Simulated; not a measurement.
# WS2 (Tungstenite): lattice vibrations and screening, part 2 of 4

This session takes WS2 (Tungstenite) and sets out to find the equilibrium cell, relax to small forces and stress and get the zone-centre modes.

DFT r2SCAN+D3(BJ), scalar-relativistic, plane waves, PAW. Earlier steps stand in the parts before.

### Step 4. Full relaxation

File input.yaml:

```yaml
crystal:
  lattice:
    - [1.5852902465, 0.9152677506, 6.1837845423]
    - [-1.5852902465, 0.9152677506, 6.1837845423]
    - [0.0, -1.8305355011, 6.1837845423]
  atoms:
    - { symbol: W, position: [0.0006243324, 0.0006243324, 0.0006243324] }
    - { symbol: S, position: [0.2500288773, 0.2500288773, 0.2500288773] }
    - { symbol: S, position: [0.4180467903, 0.4180467903, 0.4180467903] }
basis:
  ecutwfc: 500
kpoints:
  mp_grid: { grid: [12, 12, 12] }
hamiltonian:
  xc: r2scan
  dispersion: d3bj
scf:
  occupations: { method: gaussian, width: 0.02 }
output:
  forces: true
  stress: true
  eigenvalues: true
relax:
  adjacent_minimum: "off"
  f_tol: 0.005
  max_steps: 80
  cell: { stress_tol: 0.05 }
```

Started as:

```
$ dft run input.yaml --threads 2 --pin off --max-ram 5120MiB --backend cpu --events-out ev --progress --plain --runs-dir out
```

The program printed:

```text
Warning: the engine holds no damping parameters fitted to this dispersion correction and functional, so the run takes those fitted to r2scan beside the three-body term, which d3bj leaves out (hamiltonian.dispersion, under Limitations)
Warning: RAYON_NUM_THREADS=2 ignored (pool sized by the plan → 2); use --threads N
basis.fft_grid_basis auto: the FFT boxes are laid along the combinations [[1, 0, -1], [0, 1, -1], [0, 0, 1]] of the cell's own vectors, 3.171, 3.171 and 6.449 Å long. The dense box has 24×24×48 points. Along the cell's own vectors, as sized, it would have 48×48×48, 4.00 times as many. Of the 6 symmetry operations that the crystal satisfies within crystal.symmetry.tolerance (time reversal apart; of a slab, those that keep its plane) the dense box along the cell's own vectors carries 6, and the one as laid loses 4 of those. basis.fft_grid_basis: typed keeps the cell's own vectors: state it where this run's energies or levels are differenced outside the engine with another run's, or held beside a run that keeps those vectors.
Engine: dft, x86_64-unknown-linux-gnu
Pseudopotentials: kind: paw
Pseudopotential: W, paw, valence charge 14, recommended cutoff 500 eV (meta_gga), W.paw
Pseudopotential: S, paw, valence charge 6, recommended cutoff 500 eV (meta_gga), S.paw
Functional definition: r2SCAN
  parameter k0 = 0.174
  parameter k1 = 0.065
  parameter a1 = 4.9479
  exchange = r2scan_x(k0 = k0, k1 = k1, a1 = a1)
  correlation = r2scan_c
Crystal: 3 atoms, lattice volume = 53.835 Å³
Basis set: ecut = 500 eV, 1373 PW (Γ), FFT grids on a1−a3, a2−a3, a3, exchange–correlation on 96×96×192 points (64 copies of the dense FFT grid, shifted against one another)
Bands: 17, of which v1, the nominal top of the filled ones, is band 13 counted from 1 (12 counted from 0)
Symmetry: 6 space group operations
Space group: R3m (ITA 160), of the structure as read, at distance tolerance 3.8e-5 Å
k-points: 189 of 1728 (time reversal used)
Non-local potential: W, projectors of the file, l = 0: 3, l = 1: 2, l = 2: 2, l = 3: 1
Non-local potential: S, projectors of the file, l = 0: 2, l = 1: 2, l = 2: 2
PAW form: soft (Blöchl's): semilocal exchange-correlation on the pseudo side does not see the compensation charge
PAW frozen core: W, regenerated for the run's functional (the file was generated under x = pbe(κ = 0.804, μ = 0.2195149727645171), c = pbe(β = 0.06672455060314922))
PAW frozen core: S, regenerated for the run's functional (the file was generated under x = pbe(κ = 0.804, μ = 0.2195149727645171), c = pbe(β = 0.06672455060314922))
PAW one-centre angular grid: W, 590 points (default); XC on 160 Gauss nodes
PAW one-centre angular grid: S, 302 points (default); XC on 160 Gauss nodes
Initial density: superposition of atomic densities (neutral atoms: chi_scale 0, normalization atom), corrected by the library's trained network
Initial wavefunctions: pseudopotential atomic-orbital guess
Functional: x = r2scan, c = r2scan; τ floored in thin density (d = 2e-4 eV/Å³)
SCF iter   1: F=—  HF=-12212.159859 eV  |F-HF|=—  |Δ(HF+E_count)|=         —  Δρ=7.91e-3  dr2=2.13e-2  dr2_τ=8.34e-2  ethr=1.77e-3  ⟨swp⟩=6.1  Hψ=19431  notcnv=0
preconditioner: auto → none  [insulator: Δε(μ)=1.142 eV  Ē_g=9.280 eV  σ=0.020 eV  W_gap=1.00  n_scr=16 (ndim 8)  ℏωp=21.5 eV  f_vac=0.018  D(μ)=0.00/eV (n_scr^D=0)  ε∞_Penn≈6.4]
SCF iter   2: F=—  HF=-12212.234223 eV  |F-HF|=—  |Δ(HF+E_count)|=   7.44e-2  Δρ=5.66e-3  dr2=2.89e-2  dr2_τ=2.33e-3  ethr=8.17e-5  ⟨swp⟩=3.0  Hψ=7839  notcnv=0
SCF iter   3: F=—  HF=-12212.233000 eV  |F-HF|=—  |Δ(HF+E_count)|=   1.22e-3  Δρ=3.62e-3  dr2=9.28e-3  dr2_τ=6.78e-4  ethr=8.17e-5  ⟨swp⟩=3.0  Hψ=5712  notcnv=0
SCF iter   4: F=—  HF=-12212.233318 eV  |F-HF|=—  |Δ(HF+E_count)|=   3.18e-4  Δρ=1.65e-3  dr2=5.88e-4  dr2_τ=5.36e-5  ethr=3.57e-5  ⟨swp⟩=2.1  Hψ=4896  notcnv=0
SCF iter   5: F=—  HF=-12212.233957 eV  |F-HF|=—  |Δ(HF+E_count)|=   6.39e-4  Δρ=4.68e-4  dr2=1.01e-4  dr2_τ=5.95e-6  ethr=2.26e-6  ⟨swp⟩=2.7  Hψ=5244  notcnv=0
SCF iter   6: F=—  HF=-12212.233986 eV  |F-HF|=—  |Δ(HF+E_count)|=   2.89e-5  Δρ=1.30e-4  dr2=1.45e-5  dr2_τ=6.29e-7  ethr=3.89e-7  ⟨swp⟩=2.2  Hψ=4631  notcnv=0
SCF iter   7: F=—  HF=-12212.233984 eV  |F-HF|=—  |Δ(HF+E_count)|=   1.79e-6  Δρ=4.15e-5  dr2=3.70e-7  dr2_τ=3.76e-8  ethr=5.58e-8  ⟨swp⟩=2.2  Hψ=4624  notcnv=0
SCF iter   8: F=-12212.233985 eV  HF=-12212.233984 eV  |F-HF|=2.64e-8  |Δ(HF+E_count)|=   4.78e-7  Δρ=1.01e-5  dr2=1.89e-8  dr2_τ=1.80e-9  ethr=3.85e-10  ⟨swp⟩=7.6  Hψ=17174  notcnv=0
SCF 1 converged in 8 iterations: F = -12212.233985 eV  dr2 = 1.89e-8
relax step   1: F+E_penalty+E_count = -12212.23398452 eV  Δ(F+E_penalty+E_count) = +0.000e0 eV  max|allowed force component| = 3.744e-2 eV/Å  Δτ_max = 0.0000 Å  P = +0.005 GPa  Ω = 53.835 Å³  (8 SCF iters, dr2 threshold 1.00e-7 eV, accepted)
Crystal: 3 atoms, lattice volume = 53.792 Å³
Basis set: ecut = 500 eV, 1367 PW (Γ), FFT grids on a1−a3, a2−a3, a3, exchange–correlation on 96×96×192 points (64 copies of the dense FFT grid, shifted against one another)
Initial density: handed on by an earlier stage of this run
Initial wavefunctions: those handed on with the density
iter 1 solved again at ethr=3.05e-7 eV; its pass at ethr=3.10e-3 eV (dr2=7.94e-5 eV) is discarded
SCF iter   1: F=—  HF=-12212.233849 eV  |F-HF|=—  |Δ(HF+E_count)|=         —  Δρ=2.33e-4  dr2=7.40e-5  dr2_τ=2.44e-4  ethr=3.05e-7  ⟨swp⟩=3.0  Hψ=20370  notcnv=0
preconditioner: auto → none  [insulator: Δε(μ)=1.154 eV  Ē_g=9.306 eV  σ=0.020 eV  W_gap=1.00  n_scr=16 (ndim 8)  ℏωp=21.5 eV  f_vac=0.016  D(μ)=0.00/eV (n_scr^D=0)  ε∞_Penn≈6.3]
SCF iter   2: F=—  HF=-12212.234005 eV  |F-HF|=—  |Δ(HF+E_count)|=   1.56e-4  Δρ=3.00e-4  dr2=1.70e-4  dr2_τ=8.00e-6  ethr=2.85e-7  ⟨swp⟩=2.0  Hψ=5420  notcnv=0  recentre
SCF iter   3: F=—  HF=-12212.233977 eV  |F-HF|=—  |Δ(HF+E_count)|=   2.78e-5  Δρ=9.64e-5  dr2=5.93e-6  dr2_τ=3.96e-7  ethr=2.85e-7  ⟨swp⟩=2.0  Hψ=4529  notcnv=0
SCF iter   4: F=—  HF=-12212.233978 eV  |F-HF|=—  |Δ(HF+E_count)|=   3.19e-7  Δρ=4.45e-5  dr2=4.57e-7  dr2_τ=8.22e-8  ethr=2.28e-8  ⟨swp⟩=2.2  Hψ=4276  notcnv=0
SCF iter   5: F=-12212.233978 eV  HF=-12212.233978 eV  |F-HF|=7.93e-10  |Δ(HF+E_count)|=   4.22e-7  Δρ=1.09e-5  dr2=4.34e-8  dr2_τ=3.87e-9  ethr=3.37e-10  ⟨swp⟩=6.9  Hψ=16684  notcnv=0
SCF 2 converged in 5 iterations: F = -12212.233978 eV  dr2 = 4.34e-8
relax step   2: F+E_penalty+E_count = -12212.23397792 eV  Δ(F+E_penalty+E_count) = +6.594e-6 eV  max|allowed force component| = 2.609e-2 eV/Å  Δτ_max = 0.0010 Å  P = +0.073 GPa  Ω = 53.792 Å³  energy of the carried Pulay correction = +1.164e-5 eV  (5 SCF iters, dr2 threshold 8.76e-8 eV, rejected (line search))
Crystal: 3 atoms, lattice volume = 53.842 Å³
iter 1 solved again at ethr=1.96e-7 eV; its pass at ethr=3.10e-3 eV (dr2=5.10e-5 eV) is discarded
SCF iter   1: F=—  HF=-12212.233989 eV  |F-HF|=—  |Δ(HF+E_count)|=         —  Δρ=1.53e-4  dr2=4.54e-5  dr2_τ=6.92e-5  ethr=1.96e-7  ⟨swp⟩=2.9  Hψ=19839  notcnv=0
preconditioner: auto → none  [insulator: Δε(μ)=1.155 eV  Ē_g=9.304 eV  σ=0.020 eV  W_gap=1.00  n_scr=16 (ndim 8)  ℏωp=21.5 eV  f_vac=0.016  D(μ)=0.00/eV (n_scr^D=0)  ε∞_Penn≈6.3]
SCF iter   2: F=—  HF=-12212.234059 eV  |F-HF|=—  |Δ(HF+E_count)|=   7.07e-5  Δρ=2.54e-4  dr2=1.25e-4  dr2_τ=5.87e-6  ethr=1.74e-7  ⟨swp⟩=2.1  Hψ=5433  notcnv=0  recentre
SCF iter   3: F=—  HF=-12212.234039 eV  |F-HF|=—  |Δ(HF+E_count)|=   2.01e-5  Δρ=4.71e-5  dr2=7.19e-7  dr2_τ=1.52e-7  ethr=1.74e-7  ⟨swp⟩=2.0  Hψ=4521  notcnv=0
SCF iter   4: F=—  HF=-12212.234039 eV  |F-HF|=—  |Δ(HF+E_count)|=   4.73e-7  Δρ=2.23e-5  dr2=1.33e-7  dr2_τ=1.86e-8  ethr=2.76e-9  ⟨swp⟩=2.5  Hψ=5153  notcnv=0
SCF iter   5: F=—  HF=-12212.234039 eV  |F-HF|=—  |Δ(HF+E_count)|=   1.10e-7  Δρ=6.49e-6  dr2=5.05e-8  dr2_τ=2.68e-9  ethr=5.12e-10  ⟨swp⟩=2.0  Hψ=4784  notcnv=0
SCF iter   6: F=—  HF=-12212.234039 eV  |F-HF|=—  |Δ(HF+E_count)|=   4.51e-9  Δρ=2.76e-6  dr2=4.43e-9  dr2_τ=3.98e-10  ethr=1.94e-10  ⟨swp⟩=2.0  Hψ=4447  notcnv=0
SCF iter   7: F=—  HF=-12212.234039 eV  |F-HF|=—  |Δ(HF+E_count)|=  7.53e-10  Δρ=1.07e-6  dr2=2.79e-10  dr2_τ=2.29e-11  ethr=1.70e-11  ⟨swp⟩=2.3  Hψ=4773  notcnv=0
SCF iter   8: F=-12212.234039 eV  HF=-12212.234039 eV  |F-HF|=7.28e-12  |Δ(HF+E_count)|=  2.95e-10  Δρ=1.54e-7  dr2=6.81e-12  dr2_τ=8.37e-13  ethr=1.00e-12  ⟨swp⟩=5.8  Hψ=18518  notcnv=0
SCF 3 converged in 8 iterations: F = -12212.234039 eV  dr2 = 6.81e-12
relax step   3: F+E_penalty+E_count = -12212.23403891 eV  Δ(F+E_penalty+E_count) = -5.439e-5 eV  max|allowed force component| = 2.494e-3 eV/Å  Δτ_max = 0.0007 Å  P = -0.005 GPa  Ω = 53.842 Å³  energy of the carried Pulay correction = -1.963e-6 eV  (8 SCF iters, accepted)
Initial wavefunctions: pseudopotential atomic-orbital guess (no wavefunctions were taken with the density)
iter 1 solved again at ethr=4.02e-7 eV; its pass at ethr=3.10e-3 eV (dr2=1.04e-4 eV) is discarded
SCF iter   1: F=—  HF=-12212.234040 eV  |F-HF|=—  |Δ(HF+E_count)|=         —  Δρ=1.90e-6  dr2=4.81e-10  dr2_τ=2.05e-9  ethr=4.02e-7  ⟨swp⟩=3.0  Hψ=28106  notcnv=0
eigensolver tolerance schedule: the retry pair's looser diagonalisation over-reported the residual by 216923.71 of it (diagonalisation noise at an unbounded share of the residual, at the tolerance the schedule requests for it); recorded, not acted on — ethr = c·dr2/N_el stays at c = 1.0e-1
preconditioner: auto → none  [insulator: Δε(μ)=1.153 eV  Ē_g=9.303 eV  σ=0.020 eV  W_gap=1.00  n_scr=16 (ndim 8)  ℏωp=21.5 eV  f_vac=0.016  D(μ)=0.00/eV (n_scr^D=0)  ε∞_Penn≈6.3]
SCF iter   2: F=—  HF=-12212.234041 eV  |F-HF|=—  |Δ(HF+E_count)|=   7.97e-7  Δρ=1.03e-6  dr2=4.09e-10  dr2_τ=9.03e-11  ethr=1.85e-12  ⟨swp⟩=4.9  Hψ=10302  notcnv=0
SCF iter   3: F=—  HF=-12212.234041 eV  |F-HF|=—  |Δ(HF+E_count)|=  3.64e-12  Δρ=7.89e-7  dr2=1.23e-10  dr2_τ=5.02e-11  ethr=1.57e-12  ⟨swp⟩=2.0  Hψ=4409  notcnv=0
SCF iter   4: F=—  HF=-12212.234041 eV  |F-HF|=—  |Δ(HF+E_count)|=  3.64e-11  Δρ=5.24e-7  dr2=7.13e-11  dr2_τ=2.34e-11  ethr=1.00e-12  ⟨swp⟩=2.5  Hψ=4035  notcnv=0
SCF iter   5: F=-12212.234041 eV  HF=-12212.234041 eV  |F-HF|=7.28e-12  |Δ(HF+E_count)|=  9.09e-12  Δρ=2.25e-7  dr2=1.38e-11  dr2_τ=4.34e-12  ethr=1.00e-12  ⟨swp⟩=6.1  Hψ=16823  notcnv=0
SCF 4 converged in 5 iterations: F = -12212.234041 eV  dr2 = 1.38e-11
relax step   4: F+E_penalty+E_count = -12212.23404109 eV  Δ(F+E_penalty+E_count) = -2.179e-6 eV  max|allowed force component| = 2.494e-3 eV/Å  Δτ_max = 0.0000 Å  P = -0.005 GPa  Ω = 53.842 Å³  stress off target by 3.49e-2 GPa  SCF on the basis re-selected at this cell (its energy is not comparable with the rows above)  (5 SCF iters)
basis re-selected at this cell: Δ(F+E_penalty+E_count) = -2.179e-6 eV, ΔP = -0.000 GPa vs the last step (what re-selecting the basis moved, of the pressure what is left beyond the Pulay correction that the steps carried, after the strain that the cell walked since its last selection, with what the two solves' SCF thresholds leave and, on support functions, any second-order correction that the steps lacked; it is no measure of the basis error at this ecutwfc). This SCF's stress stands 3.49e-2 GPa from its target on what of the cell is left free (relax.cell.stress_tol is 5.00e-2 GPa) and its largest allowed force component is 2.49e-3 eV/Å (relax.f_tol is 5.00e-3 eV/Å): within both
SCF converged after 5 iterations
Free energy (F): -12212.234041 eV
Harris-Foulkes:  -12212.234041 eV  (|F-HF|=7.28e-12)
Internal energy: -12212.234041 eV  (E = F + TS)
E sigma→0 (E₀):  -12212.234041 eV
Fermi energy:    12.037820 eV
--- Per-component energies (eV) ---
  E_band       = -211.930515
  E_kinetic    = 667.349117
  E_local      = -1782.065735  (includes V_loc(G=0)·N_el)
  E_nonlocal   = 57.821030
  E_hartree    = 708.361323
  E_xc         = -433.639434
  E_vxc        = -450.379499  (∫ρ·V_xc dr)
  E_paw        = -9812.234554  (= ΣΔE_a)
  E_vpaw       = -143.627036  (= ΣTr[D̂ρ^β])
  E_aug_tail   = -0.000047  (compensation charges beyond the density's cutoff)
  E_vtau       = 22.249066  (kinetic-family band-sum trace: ∫τ·v_τ [+ j·A + Jᵃ·Aᵃ] dr)
  E_ewald      = -1616.416508
  E_disp       = -0.601752  (pairwise vdW)
  E_core_change = -0.807482  (= ΣΔE_core)
  E_smearing   = -0.000000  (= −TS)
  E_closure    = 0.000000  (closes the sum)
  Σ components = -12212.234041   (vs F -12212.234041, Δ=0.00e0)
--- Forces (eV/Å), atoms counted from 1 ---
  atom   1  W      0.00000000     0.00000000     0.00249394
  atom   2  S      0.00000000    -0.00000000    -0.00020681
  atom   3  S      0.00000000    -0.00000000    -0.00228702
  max |Σ_I F_I| component: 1.19e-7 eV/Å
--- Stress (GPa, compression-positive) ---
       -0.025497       0.000000       0.000000
        0.000000      -0.025497       0.000000
        0.000000       0.000000       0.034905
  P = ⅓ Tr σ = -0.0054 GPa (-0.054 kbar)
--- Band table (eV; the first three rows and the last of 189) ---
  k-point 0: bands = ["-65.1248", "-28.7729", "-28.6023", "-28.6023", "-4.9365", "-2.8748", "3.5327", "7.6781", "7.6781", "8.9495", "8.9495", "9.7631", "10.2372", "13.7847", "13.7847", "14.0620", "14.0620"]
  k-point 1: bands = ["-65.1235", "-28.7682", "-28.6279", "-28.6082", "-4.8139", "-2.8405", "3.6826", "7.3753", "7.7969", "8.4905", "8.7593", "9.8916", "10.2777", "13.6866", "13.7888", "13.9359", "14.0275"]
  k-point 2: bands = ["-65.1199", "-28.7552", "-28.6974", "-28.6243", "-4.4642", "-2.7426", "4.0900", "6.6676", "7.6930", "8.1249", "8.3154", "9.7866", "10.1832", "13.1162", "13.7313", "13.9920", "14.5034"]
  k-point 188: bands = ["-65.1248", "-28.7729", "-28.6023", "-28.6023", "-4.7253", "-3.2811", "4.5560", "7.4925", "7.6613", "7.6613", "8.9838", "8.9838", "11.4615", "13.8674", "13.8674", "13.9341", "13.9341"]
--- Relaxed structure (3 steps of the walk, 2 accepted, 1 SCFs on fresh bases) ---
  F+E_penalty+E_count = -12212.23404109 eV   max|allowed force component| = 2.494e-3 eV/Å   (the final SCF, on the basis selected at the relaxed cell)
  cell:  # Å, volume = 53.8419 Å³
    - [1.5847889780608917, 0.9149783431088881, 6.188520281688483]
    - [-1.5847889780608917, 0.9149783431088881, 6.188520281688483]
    - [4.284091176012573e-20, -1.8299566861677372, 6.18852028169588]
  atoms:
    - { symbol: W, position: [0.0006616432178864033, 0.0006616432178864033, 0.0006616432178864032] }
    - { symbol: S, position: [0.25002169514855616, 0.25002169514855616, 0.25002169514855616] }
    - { symbol: S, position: [0.41801666163355755, 0.41801666163355755, 0.4180166616335575] }
```

Wall time 1.9 min (2 threads of AMD EPYC (Zen 3), shared host); peak memory 0.67 GiB.

Step by step:

```csv
step,E - E(step 1) (eV/cell),largest force component (eV/Å),pressure (GPa),volume (Å³)
1,0.0000,0.0374,0.00,53.83
2,0.0000,0.0261,0.07,53.79
3,-0.0001,0.0025,-0.01,53.84
4,-0.0001,0.0025,-0.01,53.84
```

Step 1 is the start. Step 4 repeats the geometry before it on a plane-wave basis chosen anew for that cell, so its energy need not be comparable with the rows above. Step 2 was tried and not accepted.

Lengths and angles in the start's conventional setting:

|  | before | after | change |
| --- | --- | --- | --- |
| a (Å) | 3.171 | 3.170 | 0.0 % |
| b (Å) | 3.171 | 3.170 | 0.0 % |
| c (Å) | 18.551 | 18.566 | +0.1 % |
| volume (Å³/atom) | 17.94 | 17.95 | 0.0 % |
| shortest distance (Å) | 2.403 | 2.404 | 0.0 % |
| space group (0.01 Å) | R3m | R3m | same |

Forces and stress were held to the start's 6 operations: a distortion of lower symmetry was not tested.

(Part 2 of 4 ends here.)
